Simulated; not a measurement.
# CrP2S7: molecules as guests

This session takes CrP2S7 and sets out to put small molecules into its voids and find how they bind.

Computed with an electronic-structure code (DFT PBE+D3(BJ), scalar-relativistic, plane waves, PAW, unless a step's input says otherwise).

1 further run of the same task is left out (it didn't finish).

## (1) The starting structure

The structure is monoclinic, space group C2 (No. 5). The conventional cell has a = 8.507 Å, b = 9.182 Å, c = 6.132 Å, α = 90.00°, β = 97.62°, γ = 90.00°. Cr (site symmetry 2) has 6 S at 2.34 to 2.39 Å as nearest neighbours. P (site symmetry 1) is surrounded by 4 S at 2.02 to 2.13 Å. Around S (site symmetry 1) lie 1 P at 2.04 Å and 1 Cr at 2.36 Å. S (site symmetry 1) has 1 P at 2.02 Å and 1 Cr at 2.39 Å as nearest neighbours. S (site symmetry 1) is surrounded by 1 P at 2.04 Å and 1 Cr at 2.34 Å. Around S (site symmetry 2) lie 2 P at 2.13 Å.

Coordinates:

```
CELL_PARAMETERS angstrom
4.25363 -4.59121 0.00081
4.25363 4.59121 0.00081
-0.81467 0.00000 6.07785
ATOMIC_POSITIONS crystal
Cr 0.48845 0.51155 0.00000
P 0.65741 0.95627 0.91989
P 0.04373 0.34259 0.08011
S 0.50635 0.86280 0.18182
S 0.80454 0.46833 0.23678
S 0.63281 0.67938 0.71380
S 0.99673 0.00327 0.00000
S 0.32062 0.36719 0.28620
S 0.53167 0.19546 0.76322
S 0.13720 0.49365 0.81818
```

It goes back to an entry of the Materials Project, which need not be the stable form.

It is the result of an earlier relaxation at this level (volume 23.74 Å³/atom; gap on the mesh: none (metal), site moments up to 2.1 μB).

Reference energy of this cell: -11208.8701 eV (10 atoms, 6×6×6 mesh, zero smearing).

## (2) Next: one CO2 put into a void in one host cell

The molecule goes to a void whose centre lies 3.11 Å from the nearest atom, in the best of twelve random orientations by distance.

The cell holds 1 Cr, 2 P, 7 S, 1 C, 2 O: a = 6.259 Å, b = 6.259 Å, c = 6.132 Å, α = 95.17°, β = 95.17°, γ = 94.37°.

## (3) Quick check of gap, pressure and forces

Input file input.yaml:

```yaml
crystal:
  lattice:
    - [4.2536272377, -4.59121085, 0.0008145467]
    - [4.2536272377, 4.59121085, 0.0008145467]
    - [-0.8146668877, 0.0, 6.0778457178]
  atoms:
    - { symbol: Cr, position: [0.4884485496, 0.5115514504, 0.0], spin: 2.26 }
    - { symbol: P, position: [0.657405199, 0.9562687289, 0.9198874793] }
    - { symbol: P, position: [0.0437312711, 0.342594801, 0.0801125207] }
    - { symbol: S, position: [0.5063506075, 0.8628042888, 0.1818224079] }
    - { symbol: S, position: [0.8045357888, 0.4683320082, 0.2367845181] }
    - { symbol: S, position: [0.6328112791, 0.6793805394, 0.713797126] }
    - { symbol: S, position: [0.9967331412, 0.0032668588, 0.0] }
    - { symbol: S, position: [0.3206194606, 0.3671887209, 0.286202874] }
    - { symbol: S, position: [0.5316679918, 0.1954642112, 0.7632154819] }
    - { symbol: S, position: [0.1371957112, 0.4936493925, 0.8181775921] }
    - { symbol: C, position: [0.9166666667, 0.0833333333, 0.5] }
    - { symbol: O, position: [1.0817077347, 0.0268524691, 0.5676492202] }
    - { symbol: O, position: [0.7516255986, 0.1398141976, 0.4323507798] }
basis:
  ecutwfc: 420
kpoints:
  mp_grid: { grid: [4, 4, 4] }
hamiltonian:
  xc: pbe
  dispersion: d3bj
scf:
  occupations: { method: gaussian, width: 0.1 }
  lower_state_search: "off"
output:
  forces: true
  stress: true
  eigenvalues: true
  populations: true
magnetization:
  spin_polarized: true
```

Run with:

```sh
> dft run input.yaml --threads 4 --pin off --max-ram 9216MiB --backend cpu --events-out ev --progress --plain --runs-dir out
```

The program printed, cut to the lines that bear on the results:

```text
[...]
SCF converged after 19 iterations
Magnetization: 2.0000 μB (42.0000 up, 40.0000 down)
Absolute magnetization: 2.8995 μB (∫|ρ↑−ρ↓|, with the PAW one-centre terms)
Spin contamination: 0.2591 ħ² per cell (⟨S²⟩ above its minimum at these occupations)
[...]
Free energy (F): -12592.381328 eV
[...]
E sigma→0 (E₀):  -12592.370169 eV
Entropy (-TS):   -0.022318 eV (-1.717 meV/atom)
Fermi energy:    5.401875 eV
[...]
--- Forces (eV/Å), atoms counted from 1 ---
  atom   1  Cr     0.00631567    -0.15206113     0.07196764
  atom   2  P     -0.21867285     0.16071686     0.09754625
  atom   3  P      0.18051381     0.07899963    -0.08075612
  atom   4  S     -0.99562327    -0.10961260    -0.77597313
  atom   5  S      1.16778979     0.88208909    -0.92615820
  atom   6  S      0.02482313     0.02691920    -0.06547726
  atom   7  S     -0.14822904     0.03248469     0.62291020
  atom   8  S      0.08352594     0.10204846    -0.04727660
[...]
--- Stress (GPa, compression-positive) ---
        4.123429       0.480221      -1.187245
        0.480222       1.432697       0.463261
       -1.187245       0.463260       5.381342
  P = ⅓ Tr σ = 3.6458 GPa (36.458 kbar)
--- Band table (eV; the first three rows and the last of 72) ---
[...]
--- Löwdin populations: 13 sites ---
  site symbol       q [e]    m [muB]
     0     Cr     13.3707     2.3418
     1      P      4.1182     0.0279
     2      P      4.1169     0.0279
     3      S      6.1666    -0.1050
     4      S      6.2293    -0.0789
     5      S      6.2442    -0.0313
     6      S      6.1198     0.0002
     7      S      6.2271    -0.0444
     8      S      6.2274    -0.0673
     9      S      6.2133    -0.0921
    10      C      3.3099     0.0013
    11      O      6.2437    -0.0044
    12      O      6.2613    -0.0069
  spilling = 0.014042 (of n_electrons = 82.000000)
```

Run time: 59 s. Hardware: 4 threads of Arm Neoverse V1, shared host; peak memory 1.1 GiB.

Read-out: pressure 3.6 GPa, largest force 1.73 eV/Å, gap on this mesh none (metal). With stress or forces this large, a rough relaxation on a coarse mesh goes ahead of the careful one.

## (4) A loose first relaxation

input.yaml, as its differences from that of step 3:

```diff
@@ -28,3 +28,2 @@
   occupations: { method: gaussian, width: 0.1 }
-  lower_state_search: "off"
 output:
@@ -36 +35,6 @@
   spin_polarized: true
+relax:
+  adjacent_minimum: "off"
+  f_tol: 0.052
+  max_steps: 70
+  cell: { stress_tol: 0.4 }
```

Run with:

```sh
> dft run input.yaml --threads 4 --pin off --max-ram 9216MiB --backend cpu --events-out ev --progress --plain --runs-dir out
```

The program printed:

```text
Warning: RAYON_NUM_THREADS=4 ignored (pool sized by the plan → 4); use --threads N
Engine: dft, aarch64-unknown-linux-gnu
Pseudopotentials: kind: paw
Pseudopotential: Cr, paw, valence charge 14, recommended cutoff 420 eV (normal), Cr.paw
Pseudopotential: P, paw, valence charge 5, recommended cutoff 420 eV (normal), P.paw
Pseudopotential: S, paw, valence charge 6, recommended cutoff 420 eV (normal), S.paw
Pseudopotential: C, paw, valence charge 4, recommended cutoff 420 eV (normal), C.paw
Pseudopotential: O, paw, valence charge 6, recommended cutoff 420 eV (normal), O.paw
Functional definition: PBE
  parameter kappa = 0.804
  parameter beta = 0.06672455060314922
  exchange = pbe_x(kappa = kappa, mu = beta*pi^2/3)
  correlation = pbe_c(beta = beta)
Crystal: 13 atoms, lattice volume = 237.398 Å³
Basis set: ecut = 420 eV, 4649 PW (Γ), exchange–correlation on 90×90×90 points (8 copies of the dense FFT grid, shifted against one another)
Bands: 56, of which v1, the nominal top of the filled ones, is band 41 counted from 1 (40 counted from 0)
Symmetry: 1 space group operations
Space group: P1 (ITA 1), of the structure as read, at distance tolerance 6.2e-5 Å
Magnetic group: BNS 1.1 (UNI 1), of the structure as read, at distance tolerance 6.2e-5 Å
k-points: 36 of 64 (time reversal used)
Non-local potential: Cr, projectors of the file, l = 0: 3, l = 1: 2, l = 2: 3, l = 3: 1
Non-local potential: P, projectors of the file, l = 0: 2, l = 1: 2, l = 2: 2
Non-local potential: S, projectors of the file, l = 0: 2, l = 1: 2, l = 2: 2
Non-local potential: C, projectors of the file, l = 0: 2, l = 1: 2, l = 2: 1
Non-local potential: O, projectors of the file, l = 0: 2, l = 1: 2, l = 2: 1
PAW form: soft (Blöchl's): semilocal exchange-correlation on the pseudo side does not see the compensation charge
PAW one-centre angular grid: Cr, 590 points (default); XC on 64 Gauss nodes
PAW one-centre angular grid: P, 110 points (default); XC on 64 Gauss nodes
PAW one-centre angular grid: S, 110 points (default); XC on 64 Gauss nodes
PAW one-centre angular grid: C, 110 points (default); XC on 64 Gauss nodes
PAW one-centre angular grid: O, 110 points (default); XC on 64 Gauss nodes
Initial density: superposition of atomic densities (chi_scale 0.1, normalization cell, long waves kept (reshape's long-wave potential 0.61 eV rms))
Starting moments: Σ|m| = 2.26 μB on 1 of 13 sites
Initial wavefunctions: pseudopotential atomic-orbital guess
Functional: x = pbe(κ = 0.804, μ = 0.2195149727645171), c = pbe(β = 0.06672455060314922)
SCF iter   1: F=—  HF=-12599.860038 eV  |F-HF|=—  |Δ(HF+E_count)|=         —  Δρ=5.63e-2 (↑5.63e-2 ↓4.84e-2)  dr2=6.64e1  dr2_m=1.70e-1  M=2.014 μB ∫|m|=2.560 μB  β_m=0.30  ethr=3.10e-3  ⟨swp⟩=9.4  Hψ=21364  notcnv=0  defer=126
Mixer restart at iter 1: flushing history
preconditioner: auto → Kerker (q_TF=auto, 2.285 Å⁻¹)  [metal: Δε(μ)=0.005 eV  Ē_g=10.266 eV  σ=0.100 eV  W_gap=0.03  n_scr=44 (ndim 8)  ℏωp=20.7 eV  f_vac=0.027  D(μ)=7.22/eV (n_scr^D=48)]
spin=Collinear: Kerker preconditioning applied to the charge; magnetization (m = ρ↑ − ρ↓) channel mixes plain (no charge-response kernel on spin).
SCF iter   2: F=—  HF=-12596.306888 eV  |F-HF|=—  |Δ(HF+E_count)|=    3.55e0  Δρ=2.44e-2 (↑2.37e-2 ↓2.44e-2)  dr2=1.55e1  dr2_m=1.01e-1  M=2.062 μB ∫|m|=2.781 μB  β_m=0.35  ethr=3.10e-3  ⟨swp⟩=3.6  Hψ=8743  notcnv=0  defer=514
SCF iter   3: F=—  HF=-12594.179031 eV  |F-HF|=—  |Δ(HF+E_count)|=    2.13e0  Δρ=1.54e-2 (↑1.50e-2 ↓1.54e-2)  dr2=7.82e0  dr2_m=5.17e-2  M=2.014 μB ∫|m|=2.888 μB  β_m=0.46  ethr=3.10e-3  ⟨swp⟩=2.2  Hψ=7700  notcnv=0  defer=539
SCF iter   4: F=—  HF=-12592.523408 eV  |F-HF|=—  |Δ(HF+E_count)|=    1.66e0  Δρ=7.05e-3 (↑5.83e-3 ↓7.05e-3)  dr2=1.07e0  dr2_m=1.10e-2  M=2.000 μB ∫|m|=2.936 μB  β_m=0.64  ethr=3.10e-3  ⟨swp⟩=3.2  Hψ=7376  notcnv=0  defer=544
SCF iter   5: F=—  HF=-12592.436225 eV  |F-HF|=—  |Δ(HF+E_count)|=   8.72e-2  Δρ=3.72e-3 (↑3.72e-3 ↓3.72e-3)  dr2=3.14e-1  dr2_m=2.02e-3  M=2.000 μB ∫|m|=2.897 μB  β_m=0.82  ethr=1.31e-3  ⟨swp⟩=3.5  Hψ=7131  notcnv=0  defer=562
SCF iter   6: F=—  HF=-12592.354828 eV  |F-HF|=—  |Δ(HF+E_count)|=   8.14e-2  Δρ=5.82e-3 (↑5.82e-3 ↓3.21e-3)  dr2=2.01e-1  dr2_m=4.99e-3  M=2.000 μB ∫|m|=2.907 μB  β_m=0.72  ethr=3.83e-4  ⟨swp⟩=3.2  Hψ=7848  notcnv=0  defer=562
SCF iter   7: F=—  HF=-12592.382815 eV  |F-HF|=—  |Δ(HF+E_count)|=         —  Δρ=1.82e-3 (↑1.82e-3 ↓1.38e-3)  dr2=4.81e-2  dr2_m=3.30e-4  M=2.000 μB ∫|m|=2.919 μB  β_m=0.72  ethr=2.45e-4  ⟨swp⟩=2.1  Hψ=8078  notcnv=0  defer=553
Mixer restart at iter 7: flushing history
SCF iter   8: F=—  HF=-12592.384852 eV  |F-HF|=—  |Δ(HF+E_count)|=   2.04e-3  Δρ=9.89e-4 (↑9.89e-4 ↓8.64e-4)  dr2=1.97e-2  dr2_m=2.00e-4  M=2.000 μB ∫|m|=2.901 μB  β_m=0.74  ethr=5.87e-5  ⟨swp⟩=2.0  Hψ=7028  notcnv=0  defer=553
SCF iter   9: F=—  HF=-12592.383162 eV  |F-HF|=—  |Δ(HF+E_count)|=   1.69e-3  Δρ=7.06e-4 (↑7.06e-4 ↓5.89e-4)  dr2=1.26e-2  dr2_m=4.42e-5  M=2.000 μB ∫|m|=2.911 μB  β_m=0.82  ethr=2.40e-5  ⟨swp⟩=2.0  Hψ=6856  notcnv=0  defer=553
SCF iter  10: F=—  HF=-12592.381090 eV  |F-HF|=—  |Δ(HF+E_count)|=   2.07e-3  Δρ=8.27e-4 (↑8.27e-4 ↓3.79e-4)  dr2=4.33e-3  dr2_m=1.34e-4  M=2.000 μB ∫|m|=2.891 μB  β_m=0.91  ethr=1.53e-5  ⟨swp⟩=2.0  Hψ=6045  notcnv=0  defer=553
SCF iter  11: F=—  HF=-12592.381641 eV  |F-HF|=—  |Δ(HF+E_count)|=   5.50e-4  Δρ=5.70e-4 (↑5.70e-4 ↓3.77e-4)  dr2=1.53e-3  dr2_m=9.00e-5  M=2.000 μB ∫|m|=2.904 μB  β_m=0.74  ethr=5.28e-6  ⟨swp⟩=2.0  Hψ=7678  notcnv=0  defer=546
SCF iter  12: F=—  HF=-12592.381281 eV  |F-HF|=—  |Δ(HF+E_count)|=   3.60e-4  Δρ=1.02e-4 (↑1.02e-4 ↓5.96e-5)  dr2=6.64e-5  dr2_m=3.67e-6  M=2.000 μB ∫|m|=2.899 μB  β_m=0.87  ethr=1.86e-6  ⟨swp⟩=2.1  Hψ=6641  notcnv=0  defer=546
SCF iter  13: F=—  HF=-12592.381325 eV  |F-HF|=—  |Δ(HF+E_count)|=   4.44e-5  Δρ=5.75e-5 (↑5.75e-5 ↓2.80e-5)  dr2=2.27e-5  dr2_m=1.08e-6  M=2.000 μB ∫|m|=2.900 μB  β_m=0.91  ethr=8.10e-8  ⟨swp⟩=2.0  Hψ=6945  notcnv=0  defer=546
SCF iter  14: F=—  HF=-12592.381328 eV  |F-HF|=—  |Δ(HF+E_count)|=   2.45e-6  Δρ=2.75e-5 (↑2.75e-5 ↓2.66e-5)  dr2=8.11e-6  dr2_m=9.98e-9  M=2.000 μB ∫|m|=2.900 μB  β_m=0.88  ethr=2.77e-8  ⟨swp⟩=2.0  Hψ=6708  notcnv=0  defer=546
SCF iter  15: F=—  HF=-12592.381327 eV  |F-HF|=—  |Δ(HF+E_count)|=   1.55e-7  Δρ=7.28e-6 (↑7.28e-6 ↓6.83e-6)  dr2=1.73e-6  dr2_m=3.35e-9  M=2.000 μB ∫|m|=2.900 μB  β_m=0.94  ethr=9.89e-9  ⟨swp⟩=2.0  Hψ=6672  notcnv=0  defer=546
SCF iter  16: F=—  HF=-12592.381328 eV  |F-HF|=—  |Δ(HF+E_count)|=   3.19e-7  Δρ=7.76e-6 (↑7.76e-6 ↓3.41e-6)  dr2=5.92e-7  dr2_m=1.62e-8  M=2.000 μB ∫|m|=2.900 μB  β_m=0.97  ethr=2.11e-9  ⟨swp⟩=2.2  Hψ=5938  notcnv=0  defer=546
SCF iter  17: F=—  HF=-12592.381328 eV  |F-HF|=—  |Δ(HF+E_count)|=   6.15e-8  Δρ=5.53e-6 (↑5.53e-6 ↓2.06e-6)  dr2=1.91e-7  dr2_m=8.45e-9  M=2.000 μB ∫|m|=2.900 μB  β_m=0.96  ethr=7.22e-10  ⟨swp⟩=2.0  Hψ=6910  notcnv=0  defer=546
SCF iter  18: F=—  HF=-12592.381328 eV  |F-HF|=—  |Δ(HF+E_count)|=   5.50e-9  Δρ=1.17e-6 (↑1.17e-6 ↓9.31e-7)  dr2=1.67e-8  dr2_m=2.55e-10  M=2.000 μB ∫|m|=2.900 μB  β_m=0.98  ethr=2.33e-10  ⟨swp⟩=2.8  Hψ=7290  notcnv=0  defer=546
SCF iter  19: F=-12592.381328 eV  HF=-12592.381328 eV  |F-HF|=1.09e-9  |Δ(HF+E_count)|=   6.57e-9  Δρ=4.64e-7 (↑4.64e-7 ↓3.64e-7)  dr2=3.34e-9  dr2_m=2.02e-11  M=2.000 μB ∫|m|=2.900 μB  ethr=2.04e-11  ⟨swp⟩=14.6  Hψ=22217  notcnv=0
SCF 1 converged in 19 iterations: F = -12592.381328 eV  dr2 = 3.34e-9
relax step   1: F+E_penalty+E_count = -12592.38132777 eV  Δ(F+E_penalty+E_count) = +0.000e0 eV  max|allowed force component| = 1.168e0 eV/Å  Δτ_max = 0.0000 Å  P = +3.646 GPa  Ω = 237.398 Å³  (19 SCF iters, dr2 threshold 1.00e-7 eV, accepted)
[... from here on, the SCF cycles and remarks between the steps are left out, and one step in 2 is shown ...]
relax step   2: F+E_penalty+E_count = -12593.29754760 eV  Δ(F+E_penalty+E_count) = -9.162e-1 eV  max|allowed force component| = 3.556e-1 eV/Å  Δτ_max = 0.1963 Å  P = +1.008 GPa  Ω = 253.269 Å³  energy of the carried Pulay correction = -1.366e-2 eV  (14 SCF iters, dr2 threshold 1.30e-6 eV, accepted)
relax step   4: F+E_penalty+E_count = -12593.67978808 eV  Δ(F+E_penalty+E_count) = -1.336e-1 eV  max|allowed force component| = 8.243e-1 eV/Å  Δτ_max = 0.1957 Å  P = -0.248 GPa  Ω = 260.265 Å³  energy of the carried Pulay correction = -1.941e-2 eV  (11 SCF iters, dr2 threshold 1.30e-6 eV, accepted)
relax step   6: F+E_penalty+E_count = -12593.86632642 eV  Δ(F+E_penalty+E_count) = -8.208e-2 eV  max|allowed force component| = 2.873e-1 eV/Å  Δτ_max = 0.1948 Å  P = -0.065 GPa  Ω = 256.269 Å³  energy of the carried Pulay correction = -1.614e-2 eV  (11 SCF iters, dr2 threshold 1.30e-6 eV, accepted)
relax step   8: F+E_penalty+E_count = -12593.90949877 eV  Δ(F+E_penalty+E_count) = +5.034e-3 eV  max|allowed force component| = 1.974e-1 eV/Å  Δτ_max = 0.2000 Å  P = +0.045 GPa  Ω = 254.747 Å³  energy of the carried Pulay correction = -1.489e-2 eV  (10 SCF iters, dr2 threshold 1.30e-6 eV, rejected (line search))
relax step  10: F+E_penalty+E_count = -12593.92526874 eV  Δ(F+E_penalty+E_count) = +1.072e-3 eV  max|allowed force component| = 2.466e-1 eV/Å  Δτ_max = 0.0850 Å  P = -0.039 GPa  Ω = 255.494 Å³  energy of the carried Pulay correction = -1.551e-2 eV  (10 SCF iters, dr2 threshold 1.30e-6 eV, rejected (line search))
relax step  12: F+E_penalty+E_count = -12593.93213390 eV  Δ(F+E_penalty+E_count) = -1.623e-3 eV  max|allowed force component| = 6.958e-2 eV/Å  Δτ_max = 0.0500 Å  P = +0.034 GPa  Ω = 255.094 Å³  energy of the carried Pulay correction = -1.518e-2 eV  (8 SCF iters, dr2 threshold 1.30e-6 eV, accepted)
relax step  14: F+E_penalty+E_count = -12593.93286223 eV  Δ(F+E_penalty+E_count) = -1.458e-4 eV  max|allowed force component| = 3.912e-2 eV/Å  Δτ_max = 0.0129 Å  P = +0.007 GPa  Ω = 255.529 Å³  energy of the carried Pulay correction = -1.553e-2 eV  (6 SCF iters, dr2 threshold 9.15e-7 eV, accepted)
Step cancelled. What follows is not a result of the run: it is the report of the last solve that finished, which converged after 6 SCF iterations.
Magnetization: 2.0000 μB (42.0000 up, 40.0000 down)
Absolute magnetization: 2.8689 μB (∫|ρ↑−ρ↓|, with the PAW one-centre terms)
Spin contamination: 0.2388 ħ² per cell (⟨S²⟩ above its minimum at these occupations)
Per-site moments (μB) at R_I (Å): [(2.0527271555276037, 0.967565093695784), (0.012968223596625352, 0.836190661457222), (0.012999604436740092, 0.8353169401989293), (-0.05247988693941878, 0.8410603929880223), (-0.029140183232702847, 0.8353169401989293), (-0.02526209338600098, 0.8415108460004843), (-0.0017816658512707453, 0.8811614522930705), (-0.027105017125639744, 0.8423330154692451), (-0.03135248924990845, 0.836190661457222), (-0.05084421011944608, 0.8416838943995724), (0.0001500657191427492, 0.48199485605055187), (-0.00023634946626976332, 0.48199485605055187), (-0.0006364056103717273, 0.482153520297522)]
Free energy (F): -12593.932862 eV
Harris-Foulkes:  -12593.932862 eV  (|F-HF|=7.65e-8)
Internal energy: -12593.914444 eV  (E = F + TS)
E sigma→0 (E₀):  -12593.923653 eV
Entropy (-TS):   -0.018418 eV (-1.417 meV/atom)
Fermi energy:    4.437811 eV
--- Per-component energies (eV) ---
  E_band       = -533.964260
  E_kinetic    = 1670.738220
  E_local      = -5150.341484  (includes V_loc(G=0)·N_el)
  E_nonlocal   = 470.502614
  E_hartree    = 1997.832921
  E_xc         = -1133.786159
  E_vxc        = -1153.255648  (∫ρ·V_xc dr)
  E_paw        = -6951.359637  (= ΣΔE_a)
  E_vpaw       = -367.274977  (= ΣTr[D̂ρ^β])
  E_aug_tail   = 0.005561  (compensation charges beyond the density's cutoff)
  E_ewald      = -3494.485030
  E_disp       = -3.021449  (pairwise vdW)
  E_smearing   = -0.018418  (= −TS)
  E_closure    = -0.000000  (closes the sum)
  Σ components = -12593.932862   (vs F -12593.932862, Δ=0.00e0)
--- Forces (eV/Å), atoms counted from 1 ---
  atom   1  Cr     0.00393642    -0.00360826    -0.00988427
  atom   2  P      0.01505372     0.00848943    -0.01514516
  atom   3  P      0.00440821     0.00040702    -0.00606853
  atom   4  S     -0.00983256     0.00060949     0.00348742
  atom   5  S     -0.00009209     0.00107584    -0.00015266
  atom   6  S      0.00492652     0.00256822     0.00193997
  atom   7  S     -0.00702095    -0.00737119     0.00259520
  atom   8  S     -0.01142347     0.00328913     0.01071119
  atom   9  S     -0.00115788    -0.00125196     0.01554895
  atom  10  S      0.00290080     0.00163473     0.00026309
  atom  11  C      0.00461352     0.02485426     0.00037176
  atom  12  O     -0.00794641    -0.03909890    -0.00320868
  atom  13  O      0.00161398     0.00868803     0.00012330
  max |Σ_I F_I| component: 5.82e-4 eV/Å
--- Stress (GPa, compression-positive) ---
       -0.137728       0.003276      -0.030541
        0.003276      -0.105831       0.011268
       -0.030544       0.011272      -0.132244
  P = ⅓ Tr σ = -0.1253 GPa (-1.253 kbar)
--- Band table (eV; the first three rows and the last of 72) ---
[... 4 lines left out ...]
End of that report.
Error: SIGTERM received: cancelled by the caller after 14 completed ionic steps
```

It took 10 min on 4 threads of Arm Neoverse V1, shared host.

Step by step:

| step | energy from step 1 (eV/cell) | largest force component (eV/Å) | pressure (GPa) | volume (Å³) |
| --- | --- | --- | --- | --- |
| 1 | 0.0000 | 1.1678 | 3.65 | 237.40 |
| 2 | -0.9162 | 0.3556 | 1.01 | 253.27 |
| 3 | -1.1649 | 0.5731 | 0.17 | 257.74 |
| 4 | -1.2985 | 0.8243 | -0.25 | 260.27 |
| 5 | -1.4029 | 0.4919 | -0.02 | 256.70 |
| 6 | -1.4850 | 0.2873 | -0.06 | 256.27 |
| 7 | -1.5332 | 0.2284 | 0.03 | 254.72 |
| 8x | -1.5282 | 0.1974 | 0.05 | 254.75 |
| 9 | -1.5450 | 0.3062 | 0.10 | 255.32 |
| 10x | -1.5439 | 0.2466 | -0.04 | 255.49 |
| 11 | -1.5492 | 0.1855 | -0.05 | 255.53 |
| 12 | -1.5508 | 0.0696 | 0.03 | 255.09 |
| 13 | -1.5514 | 0.1210 | -0.05 | 255.40 |
| 14 | -1.5515 | 0.0391 | 0.01 | 255.53 |

Step 1 is the start. 2 steps were tried and not accepted (marked x). The job hit its time limit at 14 steps, unconverged.

| input's cell | before | last step | change |
| --- | --- | --- | --- |
| a (Å) | 6.259 | 6.282 | +0.4 % |
| b (Å) | 6.259 | 6.271 | +0.2 % |
| c (Å) | 6.132 | 6.560 | +7.0 % |
| α (°) | 95.17 | 95.11 | -0.06° |
| β (°) | 95.17 | 94.86 | -0.31° |
| γ (°) | 94.37 | 94.42 | +0.05° |
| volume (Å³/atom) | 18.26 | 19.66 | +7.6 % |

The atom that moved most is O12, by 1.26 Å, apart from the change of the cell.

## (5) Case: one CH4 put into a void in one host cell

The molecule goes to a void whose centre lies 3.22 Å from the nearest atom, in the best of twelve random orientations by distance.

The cell holds 1 Cr, 2 P, 7 S, 1 C, 4 H: a = 6.259 Å, b = 6.259 Å, c = 6.132 Å, α = 95.17°, β = 95.17°, γ = 94.37°.

(Part 1 of 2 ends here.)
